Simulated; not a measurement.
## PtS under changes of volume

One of the cells (18.672 Å³/atom); the others are scaled copies at fixed shape and fractional positions:

```
CELL_PARAMETERS angstrom
3.49446 0.00000 0.00000
0.00000 3.49446 0.00000
0.00000 0.00000 6.11629
ATOMIC_POSITIONS crystal
Pt 0.00000 0.50000 0.00000
Pt 0.50000 0.00000 0.50000
S 0.00000 0.00000 0.25000
S 0.00000 0.00000 0.75000
```

The cell comes from a database or a generator and needn't be the stable form of this composition.

* Program: an electronic-structure code
* Functional: PBEsol
* Potentials or basis: built-in PAW
* Cutoff: 420 eV (not typed: the program's choice for these potentials)
* k mesh: 8 × 8 × 5
* Occupations: fermi-dirac, width 0.05 eV
* Spin: no spin polarisation

| volume (Å³/atom) | energy over the lowest point (meV/atom) | pressure (GPa) | gap on the mesh (eV) |
| --- | --- | --- | --- |
| 17.552 | 16.86 | 7.5 | 0.73 |
| 17.925 | ? | ? | ? |
| 18.298 | 0.00 | 0.1 | 0.52 |
| 18.672 | 3.51 | -3.0 | 0.42 |
| 19.045 | 13.77 | -5.7 | 0.34 |
| 19.419 | 29.98 | -8.1 | 0.25 |
| 19.792 | 51.45 | -10.2 | 0.18 |

Problem. What does the run at 17.925 Å³/atom give?

Solution. Energy over the lowest point 4.12 meV/atom; pressure 3.5 GPa; gap on the mesh 0.62 eV.

Worked out: A Birch-Murnaghan fit of order 3 (a polynomial in V^(-2/3)) to the other rows has its minimum at 18.31 Å³/atom with B0 = V·E''(V) = 160 GPa and B' = 5.1 at fixed shape and positions, which overstates the stiffness. It gives 4.12 meV/atom at 17.925 Å³/atom, against the run's 4.12, and -dE/dV = 3.5 GPa, against 3.5. 

Energies are extrapolated to zero smearing.

Caveats: odd divisions of the mesh miss points on the zone boundary, where band edges often lie, so the gap on the mesh can be too wide; spin-orbit coupling is left out, which moves the levels of the heavy elements; the PAW data sets come from PBE, with cores solved anew for the run's functional, which leaves a small shift of forces and pressure.

A mesh can miss the band edges.

Cost: 7 timed runs behind this (PBEsol single point; inputs of 4 atoms) took 6.7 to 11 s of wall time each (median 8.1 s), on 2 threads of Intel Xeon at 2.5 GHz (Skylake/Cascade Lake). Launch command: `dft run input.yaml --threads 2 --pin off --max-ram 5632MiB --backend cpu --events-out ev --progress --plain --runs-dir out`. The hosts were shared with other jobs. The program was a development build.
